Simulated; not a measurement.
**Ti2O (100): surface energy and levels**

Aim: for Ti2O, compute energy, relaxation and work function or band edges of the (100) face.

Program: an electronic-structure code. Level of theory: DFT PBE, scalar-relativistic, plane waves, PAW. These are calculated values, not measurements.

3 further runs of the same task are left out: 3 set aside as unsound or not needed.

## (1) The system as given

The structure is trigonal, space group P-3m1 (No. 164). Conventional cell: a = 2.979 Å, b = 2.979 Å, c = 4.805 Å, α = 90.00°, β = 90.00°, γ = 120.00°. Around Ti (site symmetry 3m) lie 3 O at 2.14 Å. Around O (site symmetry -3m) lie 6 Ti at 2.14 Å.

Structure file:

```cif
data_structure
_symmetry_space_group_name_H-M 'P-3m1'
_symmetry_Int_Tables_number 164
_cell_length_a 2.9790
_cell_length_b 2.9790
_cell_length_c 4.8053
_cell_angle_alpha 90.000
_cell_angle_beta 90.000
_cell_angle_gamma 120.000
_cell_volume 36.93
loop_
_atom_site_label
_atom_site_type_symbol
_atom_site_symmetry_multiplicity
_atom_site_Wyckoff_symbol
_atom_site_fract_x
_atom_site_fract_y
_atom_site_fract_z
_atom_site_occupancy
Ti1 Ti 2 d 0.66667 0.33333 0.26617 1
O1 O 1 a 0.00000 0.00000 0.00000 1
```

This cell was relaxed beforehand with the same method: volume 12.31 Å³/atom, gap on the mesh none (metal).

## (2) Bulk reference on the slab's mesh

The input, input.yaml:

```yaml
crystal:
  lattice:
    - [2.9789705347, 0.0, 0.0]
    - [0.0, 4.8053027723, 0.0]
    - [1.4894852674, 0.0, 2.5798641602]
  atoms:
    - { symbol: Ti, position: [0.6666666667, 0.7338298239, 0.6666666667] }
    - { symbol: Ti, position: [0.3333333333, 0.2661701761, 0.3333333333] }
    - { symbol: O, position: [0.0, 0.0, 0.0] }
basis:
  ecutwfc: 420
kpoints:
  mp_grid: { grid: [12, 7, 13] }
hamiltonian:
  xc: pbe
scf:
  occupations: { method: gaussian, width: 0.1 }
output:
  forces: true
  stress: true
  eigenvalues: true
```

On the command line:

```console
> dft run input.yaml --threads 1 --pin off --max-ram 2560MiB --backend cpu --events-out ev --progress --plain --runs-dir out
```

What it wrote, shortened:

```text
[...]
SCF converged after 7 iterations
Free energy (F): -5569.706303 eV
[...]
E sigma→0 (E₀):  -5569.703654 eV
Entropy (-TS):   -0.005298 eV (-1.766 meV/atom)
Fermi energy:    15.085360 eV
[...]
--- Forces (eV/Å), atoms counted from 1 ---
  atom   1  Ti     0.00273859     0.00859716    -0.00348604
  atom   2  Ti    -0.00273859    -0.00859716     0.00348604
  atom   3  O      0.00000000     0.00000000     0.00000000
[...]
--- Stress (GPa, compression-positive) ---
       -0.002818       0.002574       0.008873
        0.002574      -0.037800       0.007582
        0.008873       0.007583      -0.012510
  P = ⅓ Tr σ = -0.0177 GPa (-0.177 kbar)
--- Band table (eV; the first three rows and the last of 547) ---
  k-point 0: bands = ["-42.1461", "-42.0284", "-18.7750", "-18.1679", "-18.1672", "-18.0872", "-18.0866", "-18.0801", "-5.9951", "7.4829", "9.0725", "9.0727", "11.3597", "14.9483", "15.2815", "15.6258", "15.6261", "16.1629", "16.1631"]
[...]
```

It took 21 s on 1 thread of Intel Xeon Platinum 8259CL at 2.50GHz (Skylake/Cascade Lake), shared host; peak memory 0.63 GiB.

## (3) Changed: xc r2scan

Edit input.yaml of step 2 so:

```diff
@@ -14,3 +14,3 @@
 hamiltonian:
-  xc: pbe
+  xc: r2scan
 scf:
@@ -19,3 +19,3 @@
   forces: true
+  eigenvalues: true
   stress: true
-  eigenvalues: true
```

On the command line:

```console
> dft run input.yaml --threads 1 --pin off --max-ram 2560MiB --backend cpu --events-out ev --progress --plain --runs-dir out
```

What it wrote, shortened:

```text
Warning: basis.ecutwfc = 420 eV is below the records' recommended 500 eV, and the density's cutoff is lower with it unless basis.ecutrho_ratio is high enough to keep the records' density cutoff: compare with a run at a higher cutoff
Warning: crystal.symmetry: narrowed to the stabiliser of the k-point mesh — unitary ops 12 → 2; excluded 10 operations that carry a point of the 12×7×13 mesh (shift [0, 0, 0]) off the mesh (the run samples exactly the mesh kpoints.mp_grid names, as under crystal.symmetry.detect: false, [...]
Warning: RAYON_NUM_THREADS=1 ignored (pool sized by the plan → 1); use --threads N
[...]
Pseudopotentials: kind: paw
Pseudopotential: Ti, paw, valence charge 12, recommended cutoff 500 eV (meta_gga), Ti.paw
Pseudopotential: O, paw, valence charge 6, recommended cutoff 500 eV (meta_gga), O.paw
Functional definition: r2SCAN
[...]
Crystal: 3 atoms, lattice volume = 36.930 Å³
Basis set: ecut = 420 eV, 701 PW (Γ), exchange–correlation on 80×144×80 points (64 copies of the dense FFT grid, shifted against one another)
Bands: 19, of which v1, the nominal top of the filled ones, is band 15 counted from 1 (14 counted from 0)
Symmetry: 2 space group operations
k-points: 547 of 1092
[...]
SCF iter   1: F=—  HF=-5580.574243 eV  |F-HF|=—  |Δ(HF+E_count)|=         —  Δρ=1.94e-2  dr2=1.38e-1  dr2_τ=1.02e-1  ethr=1.77e-3  ⟨swp⟩=4.1  Hψ=38916  notcnv=0
[...]
SCF iter   8: F=-5580.680199 eV  HF=-5580.680199 eV  |F-HF|=4.55e-9  |Δ(HF+E_count)|=   6.28e-8  Δρ=9.96e-6  dr2=3.20e-8  dr2_τ=1.49e-9  ethr=3.33e-10  ⟨swp⟩=3.0  Hψ=36741  notcnv=0
[...]
SCF converged after 8 iterations
Free energy (F): -5580.680199 eV
[...]
E sigma→0 (E₀):  -5580.677565 eV
Entropy (-TS):   -0.005268 eV (-1.756 meV/atom)
Fermi energy:    15.196967 eV
[...]
--- Forces (eV/Å), atoms counted from 1 ---
  atom   1  Ti     0.00370825    -0.10595416    -0.00455351
  atom   2  Ti    -0.00370825     0.10595416     0.00455351
  atom   3  O      0.00000000     0.00000000     0.00000000
[...]
--- Stress (GPa, compression-positive) ---
       -3.591301       0.007411       0.009460
        0.007411      -1.839460      -0.003537
        0.009460      -0.003536      -3.609281
  P = ⅓ Tr σ = -3.0133 GPa (-30.133 kbar)
--- Band table (eV; the first three rows and the last of 547) ---
  k-point 0: bands = ["-44.5376", "-44.4169", "-20.1170", "-19.4895", "-19.4891", "-19.4080", "-19.4076", "-19.4020", "-7.3173", "7.1390", "8.7141", "8.7144", "11.0759", "14.9209", "15.4153", "15.7687", "15.7691", "16.3223", "16.3225"]
[...]
```

Run time: 39 s. Hardware: 1 thread of Intel Xeon Platinum 8259CL at 2.50GHz (Skylake/Cascade Lake), shared host; peak memory 0.69 GiB.

| run | ending | energy change | pressure (GPa) | gap (eV) | force (eV/Å) | cycles | time |
| --- | --- | --- | --- | --- | --- | --- | --- |
| step 2 | converged | - | 0.0 | 0.00 | 0.01 | 7 | 21 s |
| variant | converged | not comparable | -3.0 | 0.00 | 0.11 | 8 | 39 s |

A change of functional puts the total energy on another scale; the pressure goes from 0.0 to -3.0 GPa and the largest force goes from 0.01 to 0.11 eV/Å. The cutoff is under what these potentials recommend, as the log warns, so basis error is mixed in. Cost: 8 SCF cycles against 7, 39 s against 21 s.

The bulk reference has the slab's in-plane cell, mesh and smearing. Its energy with the smearing taken to zero: -1856.5679 eV/atom.

## (4) Cutting the (100) slab

Miller indices refer to the conventional cell of the relaxed bulk, P-3m1 (No. 164): a = 2.979 Å, b = 2.979 Å, c = 4.805 Å, α = 90.00°, β = 90.00°, γ = 120.00°.

The slab is a (100) slab, 10.3 Å thick as cut, with 15 Å of vacuum; its outer planes are O (top) and O (bottom).

The slab as cut. Its planes from the bottom up:

| plane | atoms per cell | height over the lowest (Å) |
| --- | --- | --- |
| 1 | O | 0.00 |
| 2 | Ti | 0.86 |
| 3 | Ti | 1.72 |
| 4 | O | 2.58 |
| 5 | Ti | 3.44 |
| 6 | Ti | 4.30 |
| 7 | O | 5.16 |
| 8 | Ti | 6.02 |
| 9 | Ti | 6.88 |
| 10 | O | 7.74 |
| 11 | Ti | 8.60 |
| 12 | Ti | 9.46 |
| 13 | O | 10.32 |

## (5) Single point on the unrelaxed (100) slab

A dipole layer in the vacuum cancels the field that periodic copies would set up if the slab's two faces differ.

The input, input.yaml:

```yaml
crystal:
  lattice:
    - [2.9789705347, 0.0, 0.0]
    - [0.0, 4.8053027723, 0.0]
    - [0.0, 0.0, 25.3194566408]
  atoms:
    - { symbol: O, position: [0.5, 0.0, 0.2962148875] }
    - { symbol: Ti, position: [0.0, 0.2661701761, 0.3301790729] }
    - { symbol: Ti, position: [0.5, 0.7338298239, 0.3641432583] }
    - { symbol: O, position: [0.0, 0.0, 0.3981074437] }
    - { symbol: Ti, position: [0.5, 0.2661701761, 0.4320716292] }
    - { symbol: Ti, position: [0.0, 0.7338298239, 0.4660358146] }
    - { symbol: O, position: [0.5, 0.0, 0.5] }
    - { symbol: Ti, position: [0.0, 0.2661701761, 0.5339641854] }
    - { symbol: Ti, position: [0.5, 0.7338298239, 0.5679283708] }
    - { symbol: O, position: [0.0, 0.0, 0.6018925563] }
    - { symbol: Ti, position: [0.5, 0.2661701761, 0.6358567417] }
    - { symbol: Ti, position: [0.0, 0.7338298239, 0.6698209271] }
    - { symbol: O, position: [0.5, 0.0, 0.7037851125] }
basis:
  ecutwfc: 420
kpoints:
  mp_grid: { grid: [12, 7, 1] }
hamiltonian:
  xc: pbe
scf:
  occupations: { method: gaussian, width: 0.1 }
output:
  forces: true
  stress: true
  eigenvalues: true
efield:
  axis: 3
  dipole_correction: true
  ramp_width: 0.04
```

On the command line:

```console
> dft run input.yaml --threads 1 --pin off --max-ram 2560MiB --backend cpu --events-out ev --progress --plain --runs-dir out
```

What it wrote, shortened:

```text
Warning: RAYON_NUM_THREADS=1 ignored (pool sized by the plan → 1); use --threads N
[...]
[... 1 set-up line as earlier in the session ...]
Pseudopotential: O, paw, valence charge 6, recommended cutoff 420 eV (normal), O.paw
Pseudopotential: Ti, paw, valence charge 12, recommended cutoff 420 eV (normal), Ti.paw
Functional definition: PBE
[...]
Crystal: 13 atoms, lattice volume = 362.444 Å³
Basis set: ecut = 420 eV, 7009 PW (Γ), exchange–correlation on 40×72×360 points (8 copies of the dense FFT grid, shifted against one another)
Bands: 76, of which v1, the nominal top of the filled ones, is band 63 counted from 1 (62 counted from 0)
[... 1 set-up line as earlier in the session ...]
k-points: 28 of 84 (time reversal used)
[...]
Fermi energy:    3.227222 eV
Dipole field:    D = 0.000000 V/Å  (p = 0.000001 e·Å, saw-weighted, corrected)
Work function:   Φ+ = 5.3488 eV   Φ− = 5.3488 eV
Levels:          The Fermi level and band energies are counted from a zero that moves with the ramp; work functions are not
[...]
--- Forces (eV/Å), atoms counted from 1 ---
  atom   1  O      0.00000000     1.59747099     2.80588306
  atom   2  Ti     0.00000000    -3.20521068    -0.90669878
  atom   3  Ti     0.00000000     1.21969417    -1.92308522
  atom   4  O      0.00000000     0.28929775    -0.31409485
  atom   5  Ti     0.00000000     0.00796834     0.21463208
  atom   6  Ti     0.00000000     0.08226195     0.14378545
  atom   7  O      0.00000000    -0.00000001    -0.00000007
  atom   8  Ti     0.00000000    -0.08226187    -0.14378564
[...]
--- Stress (GPa, compression-positive) ---
       -2.026026       0.000000       0.000000
        0.000000      -3.183890       0.453420
        0.000000       0.453421      -3.223749
  P = ⅓ Tr σ = -2.8112 GPa (-28.112 kbar)
--- Band table (eV; the first three rows and the last of 28) ---
[...]
```

Run time: 76 s. Hardware: 1 thread of Intel Xeon Platinum 8259CL at 2.50GHz (Skylake/Cascade Lake), shared host; peak memory 0.89 GiB.

From the log: work function 5.35 eV.

(Continued in part 2 of 2.)
